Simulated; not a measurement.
**Al3Cu: how settings move the results**

Aim, for Al3Cu: see how the mixing step moves the results.

Program: an electronic-structure code. Level of theory: DFT r2SCAN, scalar-relativistic, plane waves, PAW. These are calculated values, not measurements.

3 further runs of the same task are left out: 2 that didn't finish, 1 set aside as unsound or not needed. Runs told in other sessions of the task aren't counted.

### 1 The system as given

The structure is tetragonal, space group P4/mmm (No. 123). Conventional cell: a = 2.778 Å, b = 2.778 Å, c = 7.513 Å, α = 90.00°, β = 90.00°, γ = 90.00°. Around Al (site symmetry 4/mmm) lie 12 Al at 2.78 to 2.85 Å. Around Al (site symmetry 4mm) lie 4 Cu at 2.60 Å and 8 Al at 2.78 to 2.85 Å. Cu (site symmetry 4/mmm) is surrounded by 8 Al at 2.60 Å and 4 Cu at 2.78 Å.

Coordinates:

```
Al Cu
1.0
     2.77841    0.00000    0.00000
     0.00000    2.77841    0.00000
     0.00000    0.00000    7.51340
Al Cu
3 1
Direct
  0.00000 0.00000 0.50000
  0.50000 0.50000 0.22612
  0.50000 0.50000 0.77388
  0.00000 0.00000 0.00000
```

The structure comes from the Materials Project (structure only); it is used as listed.

### 2 The base run, which the others are set against

input.yaml

```yaml
crystal:
  lattice:
    - [2.7784054294, 0.0, 0.0]
    - [0.0, 2.7784054294, 0.0]
    - [0.0, 0.0, 7.51340341]
  atoms:
    - { symbol: Al, position: [0.0, 0.0, 0.5] }
    - { symbol: Al, position: [0.5, 0.5, 0.22611551] }
    - { symbol: Al, position: [0.5, 0.5, 0.77388449] }
    - { symbol: Cu, position: [0.0, 0.0, 0.0] }
basis:
  ecutwfc: 500
kpoints:
  mp_grid: { grid: [16, 16, 6] }
hamiltonian:
  xc: r2scan
scf:
  occupations: { method: gaussian, width: 0.1 }
output:
  forces: true
  stress: true
  eigenvalues: true
  populations: true
  write_density: true
  write_potential: true
  elf: true
  volumetric_format: npy
```

It was run beforehand and gave: -2063.2062 eV/atom at zero smearing, pressure 0.49 GPa, largest force 0.154 eV/Å, no gap on the mesh, in 9 SCF cycles and 39 s.

### 3 Mixing step set to 0.02

input.yaml: that of step 2 with these lines changed.

```diff
@@ -18,2 +18,6 @@
   occupations: { method: gaussian, width: 0.1 }
+  mixing: { beta: 0.02 }
+  max_iter: 120
+  lower_state_search: "off"
+  initial_density: { chi_scale: 0, normalization: atom }
 output:
@@ -22,6 +26 @@
   eigenvalues: true
-  populations: true
-  write_density: true
-  write_potential: true
-  elf: true
-  volumetric_format: npy
```

Run with:

```sh
$ dft run input.yaml --threads 1 --pin off --max-ram 2560MiB --backend cpu --events-out ev --progress --plain --runs-dir out
```

Output (excerpt; [...] marks lines left out):

```text
Warning: RAYON_NUM_THREADS=1 ignored (pool sized by the plan → 1); use --threads N
[...]
Pseudopotentials: kind: paw
Pseudopotential: Al, paw, valence charge 3, recommended cutoff 500 eV (meta_gga), Al.paw
Pseudopotential: Cu, paw, valence charge 19, recommended cutoff 500 eV (meta_gga), Cu.paw
Functional definition: r2SCAN
[...]
Crystal: 4 atoms, lattice volume = 58.000 Å³
Basis set: ecut = 500 eV, 1459 PW (Γ), exchange–correlation on 96×96×240 points (64 copies of the dense FFT grid, shifted against one another)
Bands: 18, of which v1, the nominal top of the filled ones, is band 14 counted from 1 (13 counted from 0)
Symmetry: 16 space group operations
Space group: P4/mmm (ITA 123), of the structure as read, at distance tolerance 3.9e-5 Å
k-points: 180 of 1536
[...]
SCF iter   1: F=-8233.313175 eV  HF=-8254.601282 eV  |F-HF|=2.13e1  |Δ(HF+E_count)|=         —  Δρ=2.11e-1  dr2=2.33e1  dr2_τ=7.55e-2  ethr=3.10e-3  ⟨swp⟩=6.1  Hψ=17919  notcnv=0
[...]
SCF iter  12: F=-8252.829023 eV  HF=-8252.829023 eV  |F-HF|=5.15e-9  |Δ(HF+E_count)|=   2.62e-8  Δρ=3.11e-6  dr2=6.18e-9  dr2_τ=8.28e-12  ethr=3.57e-10  ⟨swp⟩=5.4  Hψ=11617  notcnv=0
[...]
SCF converged after 12 iterations
Free energy (F): -8252.829023 eV
[...]
E sigma→0 (E₀):  -8252.824748 eV
Entropy (-TS):   -0.008551 eV (-2.138 meV/atom)
Fermi energy:    10.405530 eV
[...]
--- Forces (eV/Å), atoms counted from 1 ---
  atom   1  Al    -0.00000000    -0.00000000     0.00000000
  atom   2  Al    -0.00000000     0.00000000    -0.15443463
  atom   3  Al    -0.00000000     0.00000000     0.15443463
  atom   4  Cu    -0.00000000     0.00000000     0.00000000
[...]
--- Stress (GPa, compression-positive) ---
        0.074321       0.000000       0.000000
        0.000000       0.074321       0.000000
        0.000000       0.000000       1.329387
  P = ⅓ Tr σ = 0.4927 GPa (4.927 kbar)
--- Band table (eV; the first three rows and the last of 180) ---
  k-point 0: bands = ["-107.1068", "-62.9598", "-62.8821", "-62.8821", "-1.5704", "1.0200", "1.4103", "5.7733", "5.8476", "6.7110", "6.7110", "7.1057", "8.5449", "11.1723", "16.9122", "17.4199", "17.4199", "18.6609"]
[...]
```

Wall time 39 s (1 thread of Arm Neoverse V1, shared host); peak memory 0.59 GiB.

Result: -2063.2062 eV/atom at zero smearing, pressure 0.49 GPa, largest force 0.154 eV/Å and no gap on the mesh.

### 4 Mixing step set to 0.05

input.yaml: that of step 3 with these lines changed.

```diff
@@ -18,3 +18,3 @@
   occupations: { method: gaussian, width: 0.1 }
-  mixing: { beta: 0.02 }
+  mixing: { beta: 0.05 }
   max_iter: 120
```

Run with:

```sh
$ dft run input.yaml --threads 1 --pin off --max-ram 2560MiB --backend cpu --events-out ev --progress --plain --runs-dir out
```

Output (excerpt; [...] marks lines left out):

```text
Warning: RAYON_NUM_THREADS=1 ignored (pool sized by the plan → 1); use --threads N
[...]
[... 4 set-up lines as earlier in the session ...]
[...]
Crystal: 4 atoms, lattice volume = 58.000 Å³
Basis set: ecut = 500 eV, 1459 PW (Γ), exchange–correlation on 96×96×240 points (64 copies of the dense FFT grid, shifted against one another)
Bands: 18, of which v1, the nominal top of the filled ones, is band 14 counted from 1 (13 counted from 0)
[... 2 set-up lines as earlier in the session ...]
k-points: 180 of 1536
[...]
SCF converged after 12 iterations
Free energy (F): -8252.829023 eV
[...]
E sigma→0 (E₀):  -8252.824748 eV
Entropy (-TS):   -0.008551 eV (-2.138 meV/atom)
Fermi energy:    10.405536 eV
[...]
--- Forces (eV/Å), atoms counted from 1 ---
  atom   1  Al     0.00000000     0.00000000     0.00000000
  atom   2  Al    -0.00000000     0.00000000    -0.15442332
  atom   3  Al    -0.00000000     0.00000000     0.15442332
  atom   4  Cu    -0.00000000     0.00000000     0.00000000
[...]
--- Stress (GPa, compression-positive) ---
        0.074132       0.000000       0.000000
        0.000000       0.074132       0.000000
        0.000000       0.000000       1.329080
  P = ⅓ Tr σ = 0.4924 GPa (4.924 kbar)
--- Band table (eV; the first three rows and the last of 180) ---
  k-point 0: bands = ["-107.1066", "-62.9597", "-62.8820", "-62.8820", "-1.5704", "1.0200", "1.4103", "5.7734", "5.8477", "6.7111", "6.7111", "7.1058", "8.5449", "11.1723", "16.9122", "17.4199", "17.4199", "18.6609"]
[...]
```

It took 42 s on 1 thread of Arm Neoverse V1, shared host; peak memory 0.59 GiB.

Read-out: -2063.2062 eV/atom at zero smearing, pressure 0.49 GPa, largest force 0.154 eV/Å and no gap on the mesh.

### 5 Mixing step set to 0.2

input.yaml: that of step 4 with these lines changed.

```diff
@@ -18,3 +18,3 @@
   occupations: { method: gaussian, width: 0.1 }
-  mixing: { beta: 0.05 }
+  mixing: { beta: 0.2 }
   max_iter: 120
```

Run with:

```sh
$ dft run input.yaml --threads 1 --pin off --max-ram 2560MiB --backend cpu --events-out ev --progress --plain --runs-dir out
```

Output (excerpt; [...] marks lines left out):

```text
Warning: RAYON_NUM_THREADS=1 ignored (pool sized by the plan → 1); use --threads N
[...]
[... 4 set-up lines as earlier in the session ...]
[...]
Crystal: 4 atoms, lattice volume = 58.000 Å³
Basis set: ecut = 500 eV, 1459 PW (Γ), exchange–correlation on 96×96×240 points (64 copies of the dense FFT grid, shifted against one another)
Bands: 18, of which v1, the nominal top of the filled ones, is band 14 counted from 1 (13 counted from 0)
[... 2 set-up lines as earlier in the session ...]
k-points: 180 of 1536
[...]
SCF converged after 11 iterations
Free energy (F): -8252.829023 eV
[...]
E sigma→0 (E₀):  -8252.824748 eV
Entropy (-TS):   -0.008551 eV (-2.138 meV/atom)
Fermi energy:    10.405532 eV
[...]
--- Forces (eV/Å), atoms counted from 1 ---
  atom   1  Al    -0.00000000     0.00000000     0.00000000
  atom   2  Al    -0.00000000     0.00000000    -0.15440589
  atom   3  Al    -0.00000000     0.00000000     0.15440589
  atom   4  Cu    -0.00000000     0.00000000     0.00000000
[...]
--- Stress (GPa, compression-positive) ---
        0.074166       0.000000       0.000000
        0.000000       0.074166       0.000000
        0.000000       0.000000       1.329054
  P = ⅓ Tr σ = 0.4925 GPa (4.925 kbar)
--- Band table (eV; the first three rows and the last of 180) ---
  k-point 0: bands = ["-107.1067", "-62.9597", "-62.8820", "-62.8820", "-1.5704", "1.0200", "1.4103", "5.7734", "5.8477", "6.7111", "6.7111", "7.1058", "8.5449", "11.1723", "16.9122", "17.4199", "17.4199", "18.6609"]
[...]
```

Run time: 41 s. Hardware: 1 thread of Arm Neoverse V1, shared host; peak memory 0.59 GiB.

This run gives -2063.2062 eV/atom at zero smearing, pressure 0.49 GPa, largest force 0.154 eV/Å and no gap on the mesh.

### 6 Mixing step: 0.6

input.yaml: that of step 5 with these lines changed.

```diff
@@ -18,3 +18,3 @@
   occupations: { method: gaussian, width: 0.1 }
-  mixing: { beta: 0.2 }
+  mixing: { beta: 0.6 }
   max_iter: 120
```

Run with:

```sh
$ dft run input.yaml --threads 1 --pin off --max-ram 2560MiB --backend cpu --events-out ev --progress --plain --runs-dir out
```

Output (excerpt; [...] marks lines left out):

```text
Warning: RAYON_NUM_THREADS=1 ignored (pool sized by the plan → 1); use --threads N
[...]
[... 4 set-up lines as earlier in the session ...]
[...]
Crystal: 4 atoms, lattice volume = 58.000 Å³
Basis set: ecut = 500 eV, 1459 PW (Γ), exchange–correlation on 96×96×240 points (64 copies of the dense FFT grid, shifted against one another)
Bands: 18, of which v1, the nominal top of the filled ones, is band 14 counted from 1 (13 counted from 0)
[... 2 set-up lines as earlier in the session ...]
k-points: 180 of 1536
[...]
SCF converged after 11 iterations
Free energy (F): -8252.829023 eV
[...]
E sigma→0 (E₀):  -8252.824748 eV
Entropy (-TS):   -0.008551 eV (-2.138 meV/atom)
Fermi energy:    10.405530 eV
[...]
--- Forces (eV/Å), atoms counted from 1 ---
  atom   1  Al    -0.00000000    -0.00000000     0.00000000
  atom   2  Al     0.00000000     0.00000000    -0.15441504
  atom   3  Al     0.00000000     0.00000000     0.15441504
  atom   4  Cu    -0.00000000     0.00000000     0.00000000
[...]
--- Stress (GPa, compression-positive) ---
        0.074187       0.000000       0.000000
        0.000000       0.074187       0.000000
        0.000000       0.000000       1.329118
  P = ⅓ Tr σ = 0.4925 GPa (4.925 kbar)
--- Band table (eV; the first three rows and the last of 180) ---
  k-point 0: bands = ["-107.1067", "-62.9598", "-62.8821", "-62.8821", "-1.5704", "1.0200", "1.4103", "5.7734", "5.8477", "6.7110", "6.7110", "7.1058", "8.5449", "11.1723", "16.9122", "17.4199", "17.4199", "18.6609"]
[...]
```

Wall time 40 s (1 thread of Arm Neoverse V1, shared host); peak memory 0.59 GiB.

Read-out: -2063.2062 eV/atom at zero smearing, pressure 0.49 GPa, largest force 0.154 eV/Å and no gap on the mesh.

### 7 Mixing step: 1

input.yaml: that of step 6 with these lines changed.

```diff
@@ -18,3 +18,3 @@
   occupations: { method: gaussian, width: 0.1 }
-  mixing: { beta: 0.6 }
+  mixing: { beta: 1.0 }
   max_iter: 120
```

Run with:

```sh
$ dft run input.yaml --threads 1 --pin off --max-ram 2560MiB --backend cpu --events-out ev --progress --plain --runs-dir out
```

Output (excerpt; [...] marks lines left out):

```text
Warning: RAYON_NUM_THREADS=1 ignored (pool sized by the plan → 1); use --threads N
[...]
[... 4 set-up lines as earlier in the session ...]
[...]
Crystal: 4 atoms, lattice volume = 58.000 Å³
Basis set: ecut = 500 eV, 1459 PW (Γ), exchange–correlation on 96×96×240 points (64 copies of the dense FFT grid, shifted against one another)
Bands: 18, of which v1, the nominal top of the filled ones, is band 14 counted from 1 (13 counted from 0)
[... 2 set-up lines as earlier in the session ...]
k-points: 180 of 1536
[...]
SCF converged after 11 iterations
Free energy (F): -8252.829023 eV
[...]
E sigma→0 (E₀):  -8252.824748 eV
Entropy (-TS):   -0.008551 eV (-2.138 meV/atom)
Fermi energy:    10.405529 eV
[...]
--- Forces (eV/Å), atoms counted from 1 ---
  atom   1  Al     0.00000000     0.00000000     0.00000000
  atom   2  Al    -0.00000000     0.00000000    -0.15442079
  atom   3  Al    -0.00000000     0.00000000     0.15442079
  atom   4  Cu     0.00000000     0.00000000     0.00000000
[...]
--- Stress (GPa, compression-positive) ---
        0.074236       0.000000       0.000000
        0.000000       0.074236       0.000000
        0.000000       0.000000       1.329215
  P = ⅓ Tr σ = 0.4926 GPa (4.926 kbar)
--- Band table (eV; the first three rows and the last of 180) ---
  k-point 0: bands = ["-107.1067", "-62.9598", "-62.8821", "-62.8821", "-1.5704", "1.0200", "1.4103", "5.7734", "5.8477", "6.7110", "6.7110", "7.1058", "8.5449", "11.1723", "16.9122", "17.4199", "17.4199", "18.6609"]
[...]
```

Run time: 44 s. Hardware: 1 thread of Arm Neoverse V1, shared host; peak memory 0.59 GiB.

Read-out: -2063.2062 eV/atom at zero smearing, pressure 0.49 GPa, largest force 0.154 eV/Å and no gap on the mesh.

### 8 Summary: the mixing step

Each run starts from the atoms' densities, without the program's better default start.

```tsv
mixing step	converged	SCF cycles	energy above the lowest (meV/atom)	CPU time
0.02	yes	12	0.00	39 s
0.05	yes	12	0.00	42 s
0.2	yes	11	0.00	41 s
0.6	yes	11	0.00	40 s
1	yes	11	0.00	44 s
```

CPU times come from a shared host, so they are rough.

Residual dr2 (eV) at cycles 1, 3, 5 and 9:

```tsv
mixing step	1	3	5	9
0.02	2.3e+01	1.9e+00	1.4e-01	6.2e-05
0.05	2.3e+01	1.5e+00	4.1e-01	1.3e-04
0.2	2.3e+01	5.4e-01	5.5e-02	4.6e-05
0.6	2.3e+01	1.7e+00	1.5e-01	6.0e-06
1	2.3e+01	1.4e-01	1.1e-01	6.6e-06
```

### 9 Outcome

| quantity | value |
| --- | --- |
| fewest cycles, mixing step | 11 with 0.2, 0.6 and 1 |

In words: For the mixing step, the fewest cycles, 11, come with 0.2, 0.6 and 1; the most, 12, with 0.02 and 0.05. A difference of one cycle can be an accident of the threshold. The converged energies agree, as they must where the state is the same. The default mixer learns its step from the history of residuals, so the typed step mostly sets the first cycles.
